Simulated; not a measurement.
# In2GaAs3: tests of the settings

This session on In2GaAs3 sets out to see how the smearing width on a coarse mesh moves the results.

Computed with an electronic-structure code (DFT PBEsol, scalar-relativistic, plane waves, PAW, unless a step's input says otherwise).

1 further run of the same task is left out (set aside as unsound or not needed). Runs told in other sessions of the task aren't counted.

### 1 The structure to begin with

It takes space group I-4m2 (No. 119, tetragonal). The conventional cell has a = 4.280 Å, b = 4.280 Å, c = 18.120 Å, α = 90.00°, β = 90.00°, γ = 90.00°. In (site symmetry 2mm) has 4 As at 2.66 to 2.67 Å in its first shell of neighbours. Around Ga (site symmetry -4m2) lie 4 As at 2.54 Å. As (site symmetry -4m2) has 4 In at 2.66 Å in its first shell of neighbours. As (site symmetry 2mm) has 2 Ga at 2.54 Å and 2 In at 2.67 Å in its first shell of neighbours.

Coordinates:

```
In Ga As
1.0
    -2.14018    2.14018    9.06006
     2.14018   -2.14018    9.06006
     2.14018    2.14018   -9.06006
In Ga As
2 1 3
Direct
  0.33676 0.33676 0.00000
  0.66324 0.66324 0.00000
  0.00000 0.00000 0.00000
  0.25000 0.75000 0.50000
  0.57547 0.07548 0.50000
  0.92453 0.42452 0.50000
```

The structure comes from the Materials Project (structure only); it is used as listed.

### 2 The base run, which the others are set against

input.yaml

```yaml
crystal:
  lattice:
    - [-2.140184, 2.140184, 9.060064]
    - [2.140184, -2.140184, 9.060064]
    - [2.140184, 2.140184, -9.060064]
  atoms:
    - { symbol: In, position: [0.336756, 0.336756, 0.0] }
    - { symbol: In, position: [0.663244, 0.663244, 0.0] }
    - { symbol: Ga, position: [0.0, 0.0, 0.0] }
    - { symbol: As, position: [0.25, 0.75, 0.5] }
    - { symbol: As, position: [0.575475, 0.075475, 0.5] }
    - { symbol: As, position: [0.924525, 0.424525, 0.5] }
basis:
  ecutwfc: 420
kpoints:
  mp_grid: { grid: [12, 12, 12] }
hamiltonian:
  xc: pbesol
scf:
  occupations: { method: gaussian, width: 0.1 }
output:
  forces: true
  stress: true
  eigenvalues: true
  populations: true
  write_density: true
  write_potential: true
  elf: true
  volumetric_format: npy
```


### 3 Smearing width on a coarse mesh set to Gaussian 0.01 eV

Changes to input.yaml since step 2:

```diff
@@ -15,3 +15,3 @@
 kpoints:
-  mp_grid: { grid: [12, 12, 12] }
+  mp_grid: { grid: [6, 6, 6] }
 hamiltonian:
@@ -19,3 +19,3 @@
 scf:
-  occupations: { method: gaussian, width: 0.1 }
+  occupations: { method: gaussian, width: 0.01 }
 output:
@@ -24,6 +24 @@
   eigenvalues: true
-  populations: true
-  write_density: true
-  write_potential: true
-  elf: true
-  volumetric_format: npy
```

On the command line:

```bash
dft run input.yaml --threads 1 --pin off --max-ram 2560MiB --backend cpu --events-out ev --progress --plain --runs-dir out
```

The program printed:

```text
Warning: RAYON_NUM_THREADS=1 ignored (pool sized by the plan → 1); use --threads N
basis.fft_grid_basis auto: the FFT boxes are laid along the combinations [[1, 0, 1], [0, 1, 1], [0, 0, 1]] of the cell's own vectors, 4.280, 4.280 and 9.552 Å long. The dense box has 30×30×64 points. Along the cell's own vectors, as sized, it would have 64×64×64, 4.55 times as many. Of the 8 symmetry operations that the crystal satisfies within crystal.symmetry.tolerance (time reversal apart; of a slab, those that keep its plane) the dense box along the cell's own vectors carries 8, and the one as laid loses 6 of those. basis.fft_grid_basis: typed keeps the cell's own vectors: state it where this run's energies or levels are differenced outside the engine with another run's, or held beside a run that keeps those vectors.
Engine: dft, aarch64-unknown-linux-gnu
Pseudopotentials: kind: paw
Pseudopotential: In, paw, valence charge 13, recommended cutoff 420 eV (normal), In.paw
Pseudopotential: Ga, paw, valence charge 13, recommended cutoff 420 eV (normal), Ga.paw
Pseudopotential: As, paw, valence charge 15, recommended cutoff 420 eV (normal), As.paw
Functional definition: PBEsol
  exchange = pbesol_x
  correlation = pbesol_c
Crystal: 6 atoms, lattice volume = 165.994 Å³
Basis set: ecut = 420 eV, 3223 PW (Γ), FFT grids on a1+a3, a2+a3, a3, exchange–correlation on 60×60×128 points (8 copies of the dense FFT grid, shifted against one another)
Bands: 51, of which v1, the nominal top of the filled ones, is band 42 counted from 1 (41 counted from 0)
Symmetry: 8 space group operations
Space group: I-4m2 (ITA 119), of the structure as read, at distance tolerance 5.5e-5 Å
k-points: 30 of 216 (time reversal used)
Non-local potential: In, projectors of the file, l = 0: 2, l = 1: 2, l = 2: 2, l = 3: 2
Non-local potential: Ga, projectors of the file, l = 0: 2, l = 1: 2, l = 2: 3, l = 3: 1
Non-local potential: As, projectors of the file, l = 0: 2, l = 1: 2, l = 2: 3, l = 3: 1
PAW form: soft (Blöchl's): semilocal exchange-correlation on the pseudo side does not see the compensation charge
PAW frozen core: In, regenerated for the run's functional, and the local potential with it (the file was generated under x = pbe(κ = 0.804, μ = 0.2195149727645171), c = pbe(β = 0.06672455060314922))
PAW frozen core: Ga, regenerated for the run's functional, and the local potential with it (the file was generated under x = pbe(κ = 0.804, μ = 0.2195149727645171), c = pbe(β = 0.06672455060314922))
PAW frozen core: As, regenerated for the run's functional, and the local potential with it (the file was generated under x = pbe(κ = 0.804, μ = 0.2195149727645171), c = pbe(β = 0.06672455060314922))
PAW one-centre angular grid: In, 590 points (default); XC on 64 Gauss nodes
PAW one-centre angular grid: Ga, 590 points (default); XC on 64 Gauss nodes
PAW one-centre angular grid: As, 590 points (default); XC on 64 Gauss nodes
Initial density: superposition of atomic densities (neutral atoms: chi_scale 0, normalization atom), corrected by the library's trained network
Initial wavefunctions: pseudopotential atomic-orbital guess
Functional: x = pbesol(κ = 0.804, μ = 0.12345679012345678), c = pbesol(β = 0.046)
SCF iter   1: F=—  HF=-29234.334083 eV  |F-HF|=—  |Δ(HF+E_count)|=         —  Δρ=3.92e-3  dr2=4.54e-2  ethr=1.77e-3  ⟨swp⟩=6.3  Hψ=5687  notcnv=0
preconditioner: auto → LDOS  [metal: Δε(μ)=0.000 eV  Ē_g=13.844 eV  σ=0.010 eV  W_gap=0.00  n_scr=42 (ndim 8)  ℏωp=21.2 eV  f_vac=0.115  D(μ)=1.04/eV (n_scr^D=2)  β→1.0]
SCF iter   2: F=—  HF=-29234.324837 eV  |F-HF|=—  |Δ(HF+E_count)|=   9.25e-3  Δρ=2.56e-3  dr2=2.18e-2  ethr=5.41e-5  ⟨swp⟩=3.0  Hψ=3396  notcnv=0  defer=86
SCF iter   3: F=—  HF=-29234.315939 eV  |F-HF|=—  |Δ(HF+E_count)|=   8.90e-3  Δρ=3.59e-4  dr2=4.99e-4  ethr=2.59e-5  ⟨swp⟩=3.0  Hψ=3062  notcnv=0  defer=86
SCF iter   4: F=—  HF=-29234.315706 eV  |F-HF|=—  |Δ(HF+E_count)|=   2.33e-4  Δρ=1.01e-4  dr2=3.13e-5  ethr=5.94e-7  ⟨swp⟩=2.0  Hψ=2888  notcnv=0  defer=86
SCF iter   5: F=—  HF=-29234.315701 eV  |F-HF|=—  |Δ(HF+E_count)|=   4.33e-6  Δρ=3.28e-5  dr2=4.96e-6  ethr=3.73e-8  ⟨swp⟩=2.0  Hψ=2260  notcnv=0  defer=86
SCF iter   6: F=-29234.315700 eV  HF=-29234.315700 eV  |F-HF|=1.21e-8  |Δ(HF+E_count)|=   1.49e-6  Δρ=8.19e-6  dr2=9.80e-8  ethr=1.19e-10  ⟨swp⟩=8.3  Hψ=7488  notcnv=0
SCF 1 converged in 6 iterations: F = -29234.315700 eV  dr2 = 9.80e-8
SCF converged after 6 iterations
Free energy (F): -29234.315700 eV
Harris-Foulkes:  -29234.315700 eV  (|F-HF|=1.21e-8)
Internal energy: -29234.315648 eV  (E = F + TS)
E sigma→0 (E₀):  -29234.315674 eV
Entropy (-TS):   -0.000052 eV (-0.009 meV/atom)
Fermi energy:    7.008914 eV
--- Per-component energies (eV) ---
  E_band       = -1008.327955
  E_kinetic    = 908.541180
  E_local      = -10808.253516  (includes V_loc(G=0)·N_el)
  E_nonlocal   = -841.945097
  E_hartree    = 5275.881529
  E_xc         = -728.648305
  E_vxc        = -491.925524  (∫ρ·V_xc dr)
  E_paw        = -15498.217751  (= ΣΔE_a)
  E_vpaw       = -326.494273  (= ΣTr[D̂ρ^β])
  E_aug_tail   = -0.000031  (compensation charges beyond the density's cutoff)
  E_ewald      = -7545.907726
  E_core_change = 4.234069  (= ΣΔE_core)
  E_smearing   = -0.000052  (= −TS)
  E_closure    = -0.000000  (closes the sum)
  Σ components = -29234.315700   (vs F -29234.315700, Δ=0.00e0)
--- Forces (eV/Å), atoms counted from 1 ---
  atom   1  In    -0.00000000    -0.00000000     0.04351304
  atom   2  In    -0.00000000     0.00000000    -0.04351304
  atom   3  Ga    -0.00000000     0.00000000    -0.00000000
  atom   4  As     0.00000000     0.00000000     0.00000000
  atom   5  As     0.00000000     0.00000000    -0.00624462
  atom   6  As     0.00000000     0.00000000     0.00624462
  max |Σ_I F_I| component: 2.36e-17 eV/Å
--- Stress (GPa, compression-positive) ---
       -2.723143       0.000000      -0.000000
        0.000000      -2.723143       0.000000
       -0.000000       0.000000      -2.560202
  P = ⅓ Tr σ = -2.6688 GPa (-26.688 kbar)
--- Band table (eV; the first three rows and the last of 30) ---
  k-point 0: bands = ["-28.0453", "-28.0453", "-28.0446", "-28.0445", "-28.0367", "-28.0367", "-28.0337", "-28.0333", "-28.0317", "-28.0316", "-27.9658", "-27.9658", "-27.9613", "-27.9590", "-27.9520", "-7.7653", "-7.7204", "-7.7204", "-7.6964", "-7.6603", "-7.3613", "-7.2777", "-7.2149", "-7.2149", "-7.1806", "-7.1806", "-7.1436", "-7.1314", "-7.1235", "-7.1153", "-4.7754", "-3.5508", "-3.4357", "2.1209", "2.2066", "4.8832", "4.8832", "5.3409", "5.3409", "6.4717", "6.9349", "7.0089", "7.0089", "8.6240", "8.6607", "9.2840", "9.7540", "10.7924", "10.7924", "10.7994", "14.0037"]
  k-point 1: bands = ["-28.0454", "-28.0452", "-28.0444", "-28.0443", "-28.0368", "-28.0366", "-28.0337", "-28.0334", "-28.0316", "-28.0315", "-27.9658", "-27.9658", "-27.9612", "-27.9588", "-27.9520", "-7.7606", "-7.7317", "-7.7177", "-7.6929", "-7.6631", "-7.3512", "-7.2646", "-7.2440", "-7.2092", "-7.1933", "-7.1895", "-7.1341", "-7.1310", "-7.1244", "-7.1222", "-4.4241", "-3.3446", "-3.2779", "1.7044", "1.9035", "4.1128", "4.3333", "4.4746", "5.3056", "5.3182", "6.1896", "6.2439", "9.0245", "9.7202", "9.8749", "10.0969", "10.2983", "10.6111", "11.7428", "11.8475", "12.0504"]
  k-point 2: bands = ["-28.0458", "-28.0450", "-28.0440", "-28.0440", "-28.0371", "-28.0365", "-28.0337", "-28.0336", "-28.0313", "-28.0313", "-27.9659", "-27.9659", "-27.9610", "-27.9584", "-27.9522", "-7.7588", "-7.7516", "-7.7045", "-7.6880", "-7.6690", "-7.3711", "-7.2740", "-7.2572", "-7.1921", "-7.1838", "-7.1818", "-7.1454", "-7.1424", "-7.1164", "-7.1152", "-3.5343", "-2.9944", "-2.9335", "0.9899", "1.5753", "2.2472", "3.7102", "3.7111", "5.1229", "5.1625", "5.3301", "5.4852", "8.7385", "9.0899", "9.2179", "9.5089", "11.9431", "12.0461", "13.1365", "13.5314", "13.5683"]
  k-point 29: bands = ["-28.0453", "-28.0453", "-28.0446", "-28.0445", "-28.0367", "-28.0367", "-28.0337", "-28.0333", "-28.0317", "-28.0316", "-27.9658", "-27.9658", "-27.9613", "-27.9590", "-27.9520", "-7.7655", "-7.7204", "-7.7204", "-7.6965", "-7.6603", "-7.3542", "-7.2865", "-7.2159", "-7.2159", "-7.1797", "-7.1797", "-7.1443", "-7.1301", "-7.1236", "-7.1152", "-4.5306", "-4.2791", "-2.8361", "1.0939", "4.2489", "4.3080", "4.6673", "4.6673", "6.0608", "6.0608", "6.3400", "6.3400", "8.4030", "8.4612", "9.1754", "9.3012", "9.7029", "9.9239", "11.9018", "11.9018", "12.1370"]
```

Wall time 26 s (1 thread of Arm Neoverse V1, shared host); peak memory 0.48 GiB.

This run gives -4872.3859 eV/atom at zero smearing, pressure -2.67 GPa, largest force 0.044 eV/Å and no gap on the mesh.

### 4 Smearing width on a coarse mesh: Gaussian 0.05 eV

Changes to input.yaml since step 3:

```diff
@@ -19,3 +19,3 @@
 scf:
-  occupations: { method: gaussian, width: 0.01 }
+  occupations: { method: gaussian, width: 0.05 }
 output:
```

On the command line:

```bash
dft run input.yaml --threads 1 --pin off --max-ram 2560MiB --backend cpu --events-out ev --progress --plain --runs-dir out
```

The program printed:

```text
Warning: RAYON_NUM_THREADS=1 ignored (pool sized by the plan → 1); use --threads N
basis.fft_grid_basis auto: the FFT boxes are laid along the combinations [[1, 0, 1], [0, 1, 1], [0, 0, 1]] of the cell's own vectors, 4.280, 4.280 and 9.552 Å long. The dense box has 30×30×64 points. Along the cell's own vectors, as sized, it would have 64×64×64, 4.55 times as many. Of the 8 symmetry operations that the crystal satisfies within crystal.symmetry.tolerance (time reversal apart; of a slab, those that keep its plane) the dense box along the cell's own vectors carries 8, and the one as laid loses 6 of those. basis.fft_grid_basis: typed keeps the cell's own vectors: state it where this run's energies or levels are differenced outside the engine with another run's, or held beside a run that keeps those vectors.
[... 8 set-up lines as earlier in the session ...]
Crystal: 6 atoms, lattice volume = 165.994 Å³
Basis set: ecut = 420 eV, 3223 PW (Γ), FFT grids on a1+a3, a2+a3, a3, exchange–correlation on 60×60×128 points (8 copies of the dense FFT grid, shifted against one another)
Bands: 51, of which v1, the nominal top of the filled ones, is band 42 counted from 1 (41 counted from 0)
[... 2 set-up lines as earlier in the session ...]
k-points: 30 of 216 (time reversal used)
[... 13 set-up lines as earlier in the session ...]
SCF iter   1: F=—  HF=-29234.334262 eV  |F-HF|=—  |Δ(HF+E_count)|=         —  Δρ=3.91e-3  dr2=4.55e-2  ethr=1.77e-3  ⟨swp⟩=6.6  Hψ=5681  notcnv=0  defer=2
preconditioner: auto → Resta (q_TF=auto, 2.436 Å⁻¹)  ε∞=3.3  [insulator: Δε(μ)=0.512 eV  Ē_g=13.844 eV  σ=0.050 eV  W_gap=0.51  n_scr=42 (ndim 8)  ℏωp=21.2 eV  f_vac=0.115  D(μ)=0.22/eV (n_scr^D=0)  ε∞_Penn≈3.3]
SCF iter   2: F=—  HF=-29234.317509 eV  |F-HF|=—  |Δ(HF+E_count)|=   1.68e-2  Δρ=1.95e-3  dr2=9.49e-3  ethr=5.41e-5  ⟨swp⟩=2.4  Hψ=2402  notcnv=0  defer=86
SCF iter   3: F=—  HF=-29234.315746 eV  |F-HF|=—  |Δ(HF+E_count)|=   1.76e-3  Δρ=6.06e-4  dr2=9.76e-4  ethr=1.13e-5  ⟨swp⟩=2.0  Hψ=2105  notcnv=0  defer=56
automatic band count: iteration 3 solves 50 bands in place of 51: the levels show a gap, and the empty bands left out lie too high to hold charge; the band table lists the bands solved (type scf.n_extra_bands for more)
SCF iter   4: F=—  HF=-29234.315778 eV  |F-HF|=—  |Δ(HF+E_count)|=   3.16e-5  Δρ=2.86e-4  dr2=2.02e-4  ethr=1.16e-6  ⟨swp⟩=2.0  Hψ=2700  notcnv=0  defer=56
SCF iter   5: F=—  HF=-29234.315919 eV  |F-HF|=—  |Δ(HF+E_count)|=   1.41e-4  Δρ=1.60e-4  dr2=4.24e-5  ethr=2.40e-7  ⟨swp⟩=2.0  Hψ=2255  notcnv=0  defer=56
SCF iter   6: F=—  HF=-29234.315906 eV  |F-HF|=—  |Δ(HF+E_count)|=   1.26e-5  Δρ=4.55e-5  dr2=3.49e-6  ethr=5.05e-8  ⟨swp⟩=2.0  Hψ=2253  notcnv=0  defer=56
SCF iter   7: F=—  HF=-29234.315912 eV  |F-HF|=—  |Δ(HF+E_count)|=   5.09e-6  Δρ=2.42e-5  dr2=9.32e-7  ethr=4.15e-9  ⟨swp⟩=2.0  Hψ=2705  notcnv=0  defer=56
SCF iter   8: F=-29234.315911 eV  HF=-29234.315911 eV  |F-HF|=7.05e-8  |Δ(HF+E_count)|=   3.41e-7  Δρ=6.84e-6  dr2=6.06e-8  ethr=1.19e-10  ⟨swp⟩=6.3  Hψ=6398  notcnv=0
SCF 1 converged in 8 iterations: F = -29234.315911 eV  dr2 = 6.06e-8
SCF converged after 8 iterations
Free energy (F): -29234.315911 eV
Harris-Foulkes:  -29234.315911 eV  (|F-HF|=7.05e-8)
Internal energy: -29234.315632 eV  (E = F + TS)
E sigma→0 (E₀):  -29234.315772 eV
Entropy (-TS):   -0.000279 eV (-0.047 meV/atom)
Fermi energy:    7.009863 eV
--- Per-component energies (eV) ---
  E_band       = -1008.326304
  E_kinetic    = 908.540560
  E_local      = -10808.251768  (includes V_loc(G=0)·N_el)
  E_nonlocal   = -841.941553
  E_hartree    = 5275.879717
  E_xc         = -728.648024
  E_vxc        = -491.925181  (∫ρ·V_xc dr)
  E_paw        = -15498.220876  (= ΣΔE_a)
  E_vpaw       = -326.492392  (= ΣTr[D̂ρ^β])
  E_aug_tail   = -0.000031  (compensation charges beyond the density's cutoff)
  E_ewald      = -7545.907726
  E_core_change = 4.234069  (= ΣΔE_core)
  E_smearing   = -0.000279  (= −TS)
  E_closure    = -0.000000  (closes the sum)
  Σ components = -29234.315911   (vs F -29234.315911, Δ=0.00e0)
--- Forces (eV/Å), atoms counted from 1 ---
  atom   1  In    -0.00000000    -0.00000000     0.04351315
  atom   2  In    -0.00000000     0.00000000    -0.04351315
  atom   3  Ga    -0.00000000     0.00000000     0.00000000
  atom   4  As     0.00000000    -0.00000000     0.00000000
  atom   5  As     0.00000000     0.00000000    -0.00615234
  atom   6  As     0.00000000    -0.00000000     0.00615234
  max |Σ_I F_I| component: 2.56e-17 eV/Å
--- Stress (GPa, compression-positive) ---
       -2.722729       0.000000       0.000000
        0.000000      -2.722729       0.000000
        0.000000       0.000000      -2.560815
  P = ⅓ Tr σ = -2.6688 GPa (-26.688 kbar)
--- Band table (eV; the first three rows and the last of 30) ---
  k-point 0: bands = ["-28.0451", "-28.0451", "-28.0445", "-28.0443", "-28.0366", "-28.0366", "-28.0336", "-28.0331", "-28.0316", "-28.0315", "-27.9657", "-27.9657", "-27.9613", "-27.9589", "-27.9520", "-7.7654", "-7.7206", "-7.7206", "-7.6966", "-7.6604", "-7.3613", "-7.2777", "-7.2149", "-7.2149", "-7.1807", "-7.1807", "-7.1436", "-7.1314", "-7.1235", "-7.1153", "-4.7754", "-3.5508", "-3.4356", "2.1209", "2.2066", "4.8831", "4.8831", "5.3410", "5.3410", "6.4717", "6.9349", "7.0089", "7.0089", "8.6239", "8.6606", "9.2840", "9.7541", "10.7924", "10.7924", "10.7994"]
  k-point 1: bands = ["-28.0453", "-28.0450", "-28.0443", "-28.0442", "-28.0367", "-28.0365", "-28.0336", "-28.0333", "-28.0315", "-28.0314", "-27.9658", "-27.9658", "-27.9612", "-27.9587", "-27.9520", "-7.7607", "-7.7318", "-7.7179", "-7.6931", "-7.6632", "-7.3512", "-7.2646", "-7.2440", "-7.2092", "-7.1933", "-7.1895", "-7.1342", "-7.1310", "-7.1244", "-7.1222", "-4.4241", "-3.3446", "-3.2779", "1.7043", "1.9036", "4.1128", "4.3333", "4.4746", "5.3056", "5.3182", "6.1896", "6.2439", "9.0245", "9.7202", "9.8748", "10.0969", "10.2983", "10.6111", "11.7428", "11.8475"]
  k-point 2: bands = ["-28.0457", "-28.0449", "-28.0439", "-28.0439", "-28.0370", "-28.0364", "-28.0336", "-28.0335", "-28.0312", "-28.0312", "-27.9659", "-27.9659", "-27.9610", "-27.9584", "-27.9521", "-7.7589", "-7.7517", "-7.7047", "-7.6881", "-7.6691", "-7.3711", "-7.2740", "-7.2572", "-7.1921", "-7.1838", "-7.1818", "-7.1454", "-7.1424", "-7.1164", "-7.1152", "-3.5343", "-2.9944", "-2.9334", "0.9899", "1.5753", "2.2472", "3.7101", "3.7111", "5.1229", "5.1625", "5.3301", "5.4852", "8.7385", "9.0898", "9.2179", "9.5089", "11.9431", "12.0461", "13.1364", "13.5314"]
  k-point 29: bands = ["-28.0451", "-28.0451", "-28.0445", "-28.0443", "-28.0366", "-28.0366", "-28.0336", "-28.0331", "-28.0316", "-28.0315", "-27.9657", "-27.9657", "-27.9613", "-27.9589", "-27.9519", "-7.7656", "-7.7206", "-7.7206", "-7.6966", "-7.6604", "-7.3542", "-7.2865", "-7.2159", "-7.2159", "-7.1797", "-7.1797", "-7.1443", "-7.1301", "-7.1236", "-7.1152", "-4.5307", "-4.2790", "-2.8360", "1.0938", "4.2489", "4.3080", "4.6673", "4.6673", "6.0608", "6.0608", "6.3400", "6.3400", "8.4030", "8.4612", "9.1755", "9.3012", "9.7029", "9.9240", "11.9018", "11.9018"]
```

Wall time 27 s (1 thread of Arm Neoverse V1, shared host); peak memory 0.48 GiB.

Read-out: -4872.3860 eV/atom at zero smearing, pressure -2.67 GPa, largest force 0.044 eV/Å and no gap on the mesh.

(Part 1 of 2 ends here.)
